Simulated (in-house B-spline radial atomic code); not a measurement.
**Am⁶⁷⁺: starting-point dependence of G0W0 and RPA**

Aim: see how far the highest quasi-particle level and the RPA correlation energy of Am⁶⁷⁺ depend on the orbitals that they are built on.

The numbers are computed with an in-house B-spline radial atomic code, version 1 (RPA, second order, AC-SOSEX and G0W0 (contour deformation) on a scalar-relativistic mean field, all electrons; no spin-orbit coupling, Breit or QED terms, no two-electron picture change), except any that are marked as measured or tabulated.

### Step 1. The atom as given

```
element       : americium (Z = 95)
charge        : +67
electrons     : 28
configuration : [Ar] 3d10
Hamiltonian   : scalar-relativistic (spin-free one-electron X2C), finite nucleus
starts        : Hartree-Fock, PBE, B3LYP
```

Outer shells as boxes (Hund's rule):

Am67+
```
[Ar] core
3d [↑↓][↑↓][↑↓][↑↓][↑↓]
```

### Step 2. Run with the Hartree-Fock start

The run's settings:

```ini
Z = 95
electrons = 28.0
configuration = [Ar] 3d10
hamiltonian = x2c
method = hf
lmax = 9
rms_radius = 5.9048
spin_polarised = False
box_radius = 1.69
intervals = 59
```

Launch:

```console
$ python run_gw.py task.json out
```

One command runs all members of the session, one after another, from task.json.

Results of the run (chosen fields of its result record, rounded):

```text
{
  "status": "converged",
  "energies [hartree]": {
    "mean_field": -26273.70441,
    "exx_total": -26273.70441,
    "exchange": -341.436408,
    "rpa": -2.4988694,
    "rpa_summed": -2.4638792,
    "direct_second_order": -2.563385,
    "second_order_exchange": 0.76473216,
    "sosex": 0.75454912
  },
  "rpa_by_multipole [hartree]": [-0.640543, -0.897272, -0.388961, -0.252496, -0.131064, -0.0779523, -0.0391353, -0.0220027, -0.00982326, -0.0036482, -0.000852386, -0.000129686],
  "polarisability [bohr^3: independent particles, RPA]": [0.000596287, 0.000563394],
  "gap [hartree]": 113.573,
  "levels [hartree]": [
    {"name": "3d", "occ": 1, "e": -299.3267, "sx": -13.00472, "vxc": -13.00472, "sc": 0.0772276, "z": 0.998527, "qp": -299.2527, "tail": -0.00328324},
    {"name": "3p", "occ": 1, "e": -335.8449, "sx": -14.2806, "vxc": -14.2806, "sc": 0.1991056, "z": 0.9981924, "qp": -335.6485, "tail": -0.002744447},
    {"name": "3s", "occ": 1, "e": -378.524, "sx": -16.22889, "vxc": -16.22889, "sc": 0.3139826, "z": 0.9973971, "qp": -378.2126, "tail": -0.002593241},
    {"name": "2p", "occ": 1, "e": -891.0157, "sx": -30.15419, "vxc": -30.15419, "sc": 0.9554086, "z": 0.8621716, "qp": -890.0619, "tail": -0.001592974},
    {"name": "4s", "occ": 0, "e": -185.7537, "sx": -2.005653, "vxc": -2.005653, "sc": -0.08537445, "z": 0.9995742, "qp": -185.8398, "tail": -0.0007262421}
  ]
}
```

It took 2 s on 1 thread, shared host.

In the record, exx_total is the Hartree-Fock functional on the start's orbitals, rpa_summed the RPA energy up to lmax and rpa the same with the tail beyond it, gap the smallest same-spin excitation energy of the start. For a level, e is the start's value, sx and sc the exchange and correlation self-energies, vxc the start's own term, z the quasi-particle weight, and qp = e + sx − vxc + sc + tail. Deeper levels of weight under 0.85 meet poles of the self-energy and are not shown.

The 3d level moves from -8145.09 to -8143.08 eV (weight 1.00).

The largest part of the RPA energy comes from multipole 1 (36 % of the sum).

### Step 3. Run with the PBE start

Settings: those of step 2 with these lines changed.

```diff
@@ -4,3 +4,3 @@
 hamiltonian = x2c
-method = hf
+method = pbe,pbe
 lmax = 9
```

Main fields:

```text
{
  "status": "converged",
  "energies [hartree]": {
    "mean_field": -26277.65689,
    "exx_total": -26273.67328,
    "exchange": -341.386595,
    "rpa": -2.5465009,
    "rpa_summed": -2.5113731,
    "direct_second_order": -2.6148013,
    "second_order_exchange": 0.77794122,
    "sosex": 0.76719445
  },
  "rpa_by_multipole [hartree]": [-0.65723, -0.914673, -0.39549, -0.256369, -0.132734, -0.0788144, -0.0394279, -0.0221223, -0.00986564, -0.00366225, -0.000855304, -0.000130109],
  "polarisability [bohr^3: independent particles, RPA]": [0.000620862, 0.000585539],
  "gap [hartree]": 108.0364,
  "levels [hartree]": [
    {"name": "3d", "occ": 1, "e": -295.7142, "sx": -13.00655, "vxc": -9.378924, "sc": 0.08771566, "z": 0.9983675, "qp": -299.2574, "tail": -0.003294909},
    {"name": "3p", "occ": 1, "e": -331.0832, "sx": -14.26532, "vxc": -9.494991, "sc": 0.2160383, "z": 0.9979531, "qp": -335.6402, "tail": -0.002752391},
    {"name": "3s", "occ": 1, "e": -372.6419, "sx": -16.22271, "vxc": -10.33445, "sc": 0.3429981, "z": 0.9969051, "qp": -378.1898, "tail": -0.002599347},
    {"name": "2p", "occ": 1, "e": -880.4237, "sx": -30.15565, "vxc": -19.55136, "sc": 1.020912, "z": 0.9632022, "qp": -890.0089, "tail": -0.001785696},
    {"name": "4s", "occ": 0, "e": -187.6778, "sx": -2.06139, "vxc": -3.990196, "sc": -0.08994089, "z": 0.9995306, "qp": -185.8396, "tail": -0.000744326}
  ]
}
```

It took 2 s on 1 thread, shared host.

G0W0 moves 3d down by 96.4 eV, to -8143.21 eV.

### Step 4. Run with the B3LYP start

Settings: those of step 3 with these lines changed.

```diff
@@ -4,3 +4,3 @@
 hamiltonian = x2c
-method = pbe,pbe
+method = b3lyp
 lmax = 9
```

Main fields:

```text
{
  "status": "converged",
  "energies [hartree]": {
    "mean_field": -26277.35241,
    "exx_total": -26273.68422,
    "exchange": -341.393106,
    "rpa": -2.5369171,
    "rpa_summed": -2.5018187,
    "direct_second_order": -2.604447,
    "second_order_exchange": 0.77526176,
    "sosex": 0.76463006
  },
  "rpa_by_multipole [hartree]": [-0.653949, -0.911137, -0.394166, -0.255576, -0.132391, -0.0786353, -0.0393668, -0.0220972, -0.0098567, -0.00365927, -0.000854673, -0.000130014],
  "polarisability [bohr^3: independent particles, RPA]": [0.000615781, 0.000580971],
  "gap [hartree]": 109.0194,
  "levels [hartree]": [
    {"name": "3d", "occ": 1, "e": -296.4574, "sx": -13.00668, "vxc": -10.12624, "sc": 0.08549956, "z": 0.9984015, "qp": -299.2556, "tail": -0.003292399},
    {"name": "3p", "occ": 1, "e": -332.0475, "sx": -14.26805, "vxc": -10.46479, "sc": 0.212399, "z": 0.9980054, "qp": -335.6411, "tail": -0.00275058},
    {"name": "3s", "occ": 1, "e": -373.8116, "sx": -16.2227, "vxc": -11.50656, "sc": 0.336672, "z": 0.9970183, "qp": -378.1936, "tail": -0.00259792},
    {"name": "4s", "occ": 0, "e": -187.438, "sx": -2.035848, "vxc": -3.721499, "sc": -0.08845711, "z": 0.9995423, "qp": -185.8415, "tail": -0.0007353277}
  ]
}
```

Run time: 1.9 s. Hardware: 1 thread, shared host.

The 3d level moves from -8067.02 to -8143.16 eV (weight 1.00).

### Step 5. Comparison

```tsv
start	level	mean field (eV)	G0W0 (eV)	weight	RPA (hartree)	RPA+SOSEX (hartree)	α, direct RPA (bohr³)	time	miss (eV)
Hartree-Fock	3d	-8145.09	-8143.08	0.999	-2.49887	-1.74432	0.0005634	2 s	+103
PBE	3d	-8046.79	-8143.21	0.998	-2.54650	-1.77931	0.0005855	2 s	+103
B3LYP	3d	-8067.02	-8143.16	0.998	-2.53692	-1.77229	0.0005810	1.9 s	+103
```

The miss is the G0W0 removal energy (the level with its sign changed) less the tabulated theoretical ionisation energy, 8040.0 ± 40 eV. Times are single runs on a shared host.

### Step 6. What came out

```
                                          quantity                                                               value
   highest level, mean field (range over the runs)                                             -8145.09 to -8046.79 eV
         highest level, G0W0 (range over the runs)                                             -8143.21 to -8143.08 eV
                            RPA correlation energy                                            -2.547 to -2.499 hartree
                                         RPA+SOSEX                                          -1.7793 to -1.7443 hartree
tabulated theoretical ionisation energy (3d shell)  8040.0 ± 40 eV (NIST Atomic Spectra Database, ionization energies)
               G0W0 removal energy less that value                                                             +103 eV
```

**Reading.** G0W0 turns a spread of 98.3 eV among the starts into one of 0.13 eV, 0.13 % of it. Without exact exchange the level is bound too weakly, and G0W0 lowers it by 96 eV. The RPA energy is largest in size on PBE and smallest on Hartree-Fock, 1.9 % apart. The tabulated theoretical ionisation energy is 8040.0 ± 40 eV. G0W0 is off by about +103 eV (+1.3 %) in every run shown, whatever the start. Without spin-orbit coupling the level is the average over j, while the tabulated threshold takes the electron from j = 5/2, which is bound less; that pushes the computed values up by a part of the shell's splitting. Read as a removal energy, the bare PBE level is off by +6.79 eV (+0.084 %), nearer than G0W0, but by cancellation: self-interaction lowers its value while this Hamiltonian leaves the G0W0 value too high. Spin-orbit coupling, which splits the 3d shell strongly in so heavy an element, is left out.
